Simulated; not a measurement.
# F5HMoO: single points with varied inputs, part 2 of 2

Gaussian basis; the settings change from run to run. The steps go on from the part before.

### 7 wB97M-V/def2-TZVP

Options: multiplicity 3.

Input file in.yaml:

```yaml
crystal:
  periodic: [false, false, false]
  atoms:
    - {symbol: O, position_ang: [-0.802804, 0.609526, -1.150204]}
    - {symbol: Mo, position_ang: [0.130340, -0.009592, 0.284743]}
    - {symbol: F, position_ang: [-1.353988, -0.736479, 1.068169]}
    - {symbol: F, position_ang: [1.112184, -0.878400, 1.556251]}
    - {symbol: F, position_ang: [0.414386, -1.520645, -0.731443]}
    - {symbol: F, position_ang: [-0.155968, 1.488409, 1.281160]}
    - {symbol: F, position_ang: [1.699181, 0.743097, -0.278734]}
    - {symbol: H, position_ang: [-1.043321, 0.304094, -2.029931]}
basis:
  gaussian: {orbitals: def2-TZVP}
magnetization: {spin_polarized: true, initial_magnetization: 2}
hamiltonian: {xc: {name: wB97M-V}}
output: {forces: true}
```

Started as:

```sh
> dft run in.yaml --threads 4 --pin off --events-out ev --progress --plain --max-ram 11315MiB
```

The program printed (excerpt; [...] marks lines left out):

```text
Functional definition: wB97M-V
  name "wB97M-V"
  cite "Mardirossian & Head-Gordon, J. Chem. Phys. 144, 214110 (2016) doi:10.1063/1.4952647"
  cite "Becke, J. Chem. Phys. 107, 8554 (1997) doi:10.1063/1.475007"
  cite "Vydrov & Van Voorhis, J. Chem. Phys. 133, 244103 (2010) doi:10.1063/1.3521275"
  # Of w^i u^j: cxij and so on, Table III.
[...]
  gx(w, u) = 1 - cx + cx01*u + cx10*w
  gss(w, u) = css00 + css04*u^4 + css10*w + css20*w^2 + css43*w^4*u^3
  gos(w, u) = cos00 + cos10*w + (cos20 + cos21*u)*w^2 + (cos60 + cos61*u)*w^6
[...]
      + integral(e_c_pw_mod_opposite_spin*gos(b97_w_opposite, b97_u_opposite)) + vv10(b, c)
1310 factors; their error is unknown
264 factors; integrals over basis functions are off by at most 1.1e-5 eV
[...]
mean field -17505.55139152 eV, -643.3171479496 hartree, gradient 6.9e-6 eV, S^2 2.007963; 6 other end points of the search recorded, 0 dependent functions left out
[...]
reference -17505.55147773 eV, -643.3171511176 hartree; 35, 33 occupied and 197, 199 virtual orbitals, 1310 factors
Total energy: -17505.55147773 eV, -643.3171511176 hartree
Atom 0 at    -0.802804     0.609526    -1.150204 Å, force    -2.964760     1.894725    -4.639785 eV/Å
Atom 1 at     0.130340    -0.009592     0.284743 Å, force     3.847679    -2.080951     6.436204 eV/Å
Atom 2 at    -1.353988    -0.736479     1.068169 Å, force    -0.395689    -0.084138    -0.348179 eV/Å
Atom 3 at     1.112184    -0.878400     1.556251 Å, force     0.670669    -0.256808     1.238226 eV/Å
Atom 4 at     0.414386    -1.520645    -0.731443 Å, force    -0.349152    -1.160148    -2.065967 eV/Å
Atom 5 at    -0.155968     1.488409     1.281160 Å, force    -0.515470     1.625686     0.617432 eV/Å
Atom 6 at     1.699181     0.743097    -0.278734 Å, force     0.000359     0.107785    -0.522791 eV/Å
Atom 7 at    -1.043321     0.304094    -2.029931 Å, force    -0.293638    -0.046153    -0.715140 eV/Å
Dipole moment:    -0.591662     0.198854    -1.122281 e Å
```

It took 2.7 min on 4 threads of Intel Xeon at 2.50GHz, shared host; peak memory 1.7 GiB.

Largest force 7.782 eV/Å, dipole 6.17 D, ⟨S²⟩ 2.008.

### 8 B2GP-PLYP/def2-SVPD

Edit in.yaml of step 7 so:

```diff
@@ -12,5 +12,4 @@
 basis:
-  gaussian: {orbitals: def2-TZVP}
-magnetization: {spin_polarized: true, initial_magnetization: 2}
-hamiltonian: {xc: {name: wB97M-V}}
+  gaussian: {orbitals: def2-SVPD}
+hamiltonian: {xc: {name: B2GP-PLYP}}
 output: {forces: true}
```

The command is unchanged.

The program printed (excerpt; [...] marks lines left out):

```text
Functional definition: B2GP-PLYP
  name "B2GP-PLYP"
  cite "Karton, Tarnopolsky, Lamère, Schatz & Martin, J. Phys. Chem. A 112, 12868 (2008) doi:10.1021/jp801805p"
  cite "Becke, Phys. Rev. A 38, 3098 (1988) doi:10.1103/PhysRevA.38.3098"
  cite "Lee, Yang & Parr, Phys. Rev. B 37, 785 (1988) doi:10.1103/PhysRevB.37.785"
[...]
1732 factors; integrals over basis functions are off by at most 9.2e-4 eV
[...]
mean field -17459.56008015 eV, -641.6269984305 hartree, gradient 3.8e-6 eV, S^2 0.000000; 0 other end points of the search recorded, 0 dependent functions left out
6 core orbitals not correlated: weight in the atoms' cores, before any rotation towards them, 1.000 or more for the frozen orbitals, at most 0.000 for the correlated occupied ones
reference -17459.56022670 eV, -641.6270038164 hartree; 28, 28 occupied and 146, 146 virtual orbitals, 1732 factors
second order -53.41939305 eV of doubles, -0.00000000 eV of singles
[...]
Total energy: -17478.79120820 eV, -642.3337293512 hartree
Atom 0 at    -0.802804     0.609526    -1.150204 Å, force    -0.234215     0.227551    -0.280608 eV/Å
Atom 1 at     0.130340    -0.009592     0.284743 Å, force     0.006436     0.011650     0.027158 eV/Å
Atom 2 at    -1.353988    -0.736479     1.068169 Å, force    -0.512155    -0.245040     0.241025 eV/Å
Atom 3 at     1.112184    -0.878400     1.556251 Å, force     0.324432    -0.269332     0.439419 eV/Å
Atom 4 at     0.414386    -1.520645    -0.731443 Å, force     0.077379    -0.465291    -0.335530 eV/Å
Atom 5 at    -0.155968     1.488409     1.281160 Å, force    -0.101260     0.516292     0.337721 eV/Å
Atom 6 at     1.699181     0.743097    -0.278734 Å, force     0.519458     0.254803    -0.213953 eV/Å
Atom 7 at    -1.043321     0.304094    -2.029931 Å, force    -0.080076    -0.030635    -0.215232 eV/Å
Dipole moment:    -0.334461     0.128178    -0.617054 e Å
```

Wall time 30 s (4 threads of Intel Xeon at 2.50GHz, shared host); peak memory 0.72 GiB.

Largest force 0.625 eV/Å, dipole 3.43 D.

### 9 B2GP-PLYP/def2-SVPD

This run has atoms shaken by 0.03 Å.

Input file in.yaml:

```yaml
crystal:
  periodic: [false, false, false]
  atoms:
    - {symbol: O, position_ang: [-0.824200, 0.530232, -1.154783]}
    - {symbol: Mo, position_ang: [0.160152, 0.005070, 0.241706]}
    - {symbol: F, position_ang: [-1.377769, -0.760732, 1.092054]}
    - {symbol: F, position_ang: [1.069173, -0.889771, 1.558012]}
    - {symbol: F, position_ang: [0.388430, -1.505985, -0.729007]}
    - {symbol: F, position_ang: [-0.161426, 1.438695, 1.281423]}
    - {symbol: F, position_ang: [1.730221, 0.756102, -0.278213]}
    - {symbol: H, position_ang: [-1.031661, 0.280021, -2.065255]}
basis:
  gaussian: {orbitals: def2-SVPD}
hamiltonian: {xc: {name: B2GP-PLYP}}
output: {forces: true}
```

The command is unchanged.

The program printed (excerpt; [...] marks lines left out):

```text
Functional definition: B2GP-PLYP
  name "B2GP-PLYP"
  cite "Karton, Tarnopolsky, Lamère, Schatz & Martin, J. Phys. Chem. A 112, 12868 (2008) doi:10.1021/jp801805p"
  cite "Becke, Phys. Rev. A 38, 3098 (1988) doi:10.1103/PhysRevA.38.3098"
  cite "Lee, Yang & Parr, Phys. Rev. B 37, 785 (1988) doi:10.1103/PhysRevB.37.785"
[...]
1732 factors; integrals over basis functions are off by at most 9.7e-4 eV
[...]
mean field -17459.37660463 eV, -641.6202558298 hartree, gradient 4.9e-6 eV, S^2 0.000000; 0 other end points of the search recorded, 0 dependent functions left out
6 core orbitals not correlated: weight in the atoms' cores, before any rotation towards them, 1.000 or more for the frozen orbitals, at most 0.000 for the correlated occupied ones
reference -17459.37675095 eV, -641.6202612067 hartree; 28, 28 occupied and 146, 146 virtual orbitals, 1732 factors
second order -53.36146340 eV of doubles, -0.00000000 eV of singles
[...]
Total energy: -17478.58687777 eV, -642.3262203464 hartree
Atom 0 at    -0.824200     0.530232    -1.154783 Å, force    -0.535029     0.971949    -1.357409 eV/Å
Atom 1 at     0.160152     0.005070     0.241706 Å, force    -1.724950    -1.475919     2.414080 eV/Å
Atom 2 at    -1.377769    -0.760732     1.092054 Å, force     0.940369     0.546138    -0.720259 eV/Å
Atom 3 at     1.069173    -0.889771     1.558012 Å, force     0.503795    -0.154169     0.193388 eV/Å
Atom 4 at     0.388430    -1.505985    -0.729007 Å, force     0.509212    -1.438577    -0.832231 eV/Å
Atom 5 at    -0.161426     1.438695     1.281423 Å, force    -0.199171     1.249099     0.615853 eV/Å
Atom 6 at     1.730221     0.756102    -0.278213 Å, force     0.657577     0.351713    -0.394040 eV/Å
Atom 7 at    -1.031661     0.280021    -2.065255 Å, force    -0.151803    -0.050233     0.080619 eV/Å
Dipole moment:    -0.184184     0.244234    -0.801553 e Å
```

Run time: 27 s. Hardware: 4 threads of Intel Xeon at 2.50GHz, shared host; peak memory 0.72 GiB.

Largest force 3.314 eV/Å, dipole 4.12 D.

### 10 SVWN5/def2-SVPD

This run has coordinates scaled by 1.25.

Input file in.yaml:

```yaml
crystal:
  periodic: [false, false, false]
  atoms:
    - {symbol: O, position_ang: [-1.003504, 0.761907, -1.437755]}
    - {symbol: Mo, position_ang: [0.162925, -0.011990, 0.355928]}
    - {symbol: F, position_ang: [-1.692486, -0.920599, 1.335212]}
    - {symbol: F, position_ang: [1.390230, -1.097999, 1.945314]}
    - {symbol: F, position_ang: [0.517982, -1.900807, -0.914304]}
    - {symbol: F, position_ang: [-0.194960, 1.860512, 1.601450]}
    - {symbol: F, position_ang: [2.123976, 0.928871, -0.348417]}
    - {symbol: H, position_ang: [-1.304151, 0.380118, -2.537414]}
basis:
  gaussian: {orbitals: def2-SVPD}
hamiltonian: {xc: {name: SVWN5}}
output: {forces: true}
```

Launched as before.

The program printed (excerpt; [...] marks lines left out):

```text
Functional definition: SVWN5
  name "SVWN5"
  cite "Dirac, Proc. Camb. Phil. Soc. 26, 376 (1930) doi:10.1017/S0305004100016108"
  cite "Slater, Phys. Rev. 81, 385 (1951) doi:10.1103/PhysRev.81.385"
  cite "Vosko, Wilk & Nusair, Can. J. Phys. 58, 1200 (1980) doi:10.1139/p80-159"
[...]
1480 factors; their error is unknown
[...]
mean field -17385.40385591 eV, -638.9018074547 hartree, gradient 2.7e-5 eV, S^2 0.000000; 4 other end points of the search recorded, 0 dependent functions left out
[...]
reference -17385.40391352 eV, -638.9018095718 hartree; 34, 34 occupied and 146, 146 virtual orbitals, 1480 factors
Total energy: -17385.40391352 eV, -638.9018095718 hartree
Atom 0 at    -1.003504     0.761907    -1.437755 Å, force     1.186706    -2.845387    -0.431662 eV/Å
Atom 1 at     0.162925    -0.011990     0.355928 Å, force     0.244246    -0.509730    -0.005902 eV/Å
Atom 2 at    -1.692486    -0.920599     1.335212 Å, force     3.944933     1.958808    -2.112711 eV/Å
Atom 3 at     1.390230    -1.097999     1.945314 Å, force    -2.670071     2.336398    -3.486651 eV/Å
Atom 4 at     0.517982    -1.900807    -0.914304 Å, force    -0.760418     3.925334     2.588805 eV/Å
Atom 5 at    -0.194960     1.860512     1.601450 Å, force     0.755291    -4.092757    -2.783425 eV/Å
Atom 6 at     2.123976     0.928871    -0.348417 Å, force    -4.206805    -1.991529     1.483432 eV/Å
Atom 7 at    -1.304151     0.380118    -2.537414 Å, force     1.506117     1.218861     4.748113 eV/Å
Dipole moment:    -0.454208     0.172663    -0.839539 e Å
```

It took 5.5 s on 4 threads of Intel Xeon at 2.50GHz, shared host; peak memory 0.3 GiB.

Largest force 5.128 eV/Å, dipole 4.66 D.

### 11 The runs in one table

```csv
level,charge,multiplicity,geometry,functions,energy (eV),time
r2SCAN/x2c-TZVPPall,0,1,relaxed,279,-125834.116,16 s
wB97/def2-TZVPD,0,1,scaled,289,-17512.768,21 s
wB97X/def2-SVP,0,1,shaken,120,-17483.141,22 s
BHLYP/def2-SVPD,0,1,relaxed,180,-17487.252,16 s
r2SCAN/def2-SVPD,0,1,"shaken, point charge",180,-17485.360,15 s
wB97M-V/def2-TZVP,0,3,relaxed,232,-17505.551,2.7 min
B2GP-PLYP/def2-SVPD,0,1,relaxed,180,-17478.791,30 s
B2GP-PLYP/def2-SVPD,0,1,shaken,180,-17478.587,27 s
SVWN5/def2-SVPD,0,1,scaled,180,-17385.404,5.5 s
```

### 12 What came out

This closing draws on all 2 parts.

| quantity | value |
| --- | --- |
| runs | 9 |
| quickest | SVWN5/def2-SVPD, 5.5 s |
| slowest | wB97M-V/def2-TZVP, 2.7 min |
| spread of total energies, same state and geometry | 108355.3 eV |
| dipole, same state and geometry | 3.17 to 3.43 D |

In words: Run time spans a factor of 29, from SVWN5/def2-SVPD to wB97M-V/def2-TZVP. The jobs differ in tasks and options as well as level. The totals spread over 108355 eV; they can't be compared across methods or bases. Some of these runs are scalar-relativistic and others not, which shifts the totals of all-electron atoms past neon by several eV an atom and more; core potentials, where a basis has them, take the core out of the total altogether. At the PBE0-D4/def2-TZVP geometry and in the same state, the sound runs without point charges leave forces up to 0.64 eV/Å (r2SCAN/x2c-TZVPPall), against 5.1 eV/Å where the atoms were moved. At that geometry and state the dipole changes by 8 % between the lowest and highest value.
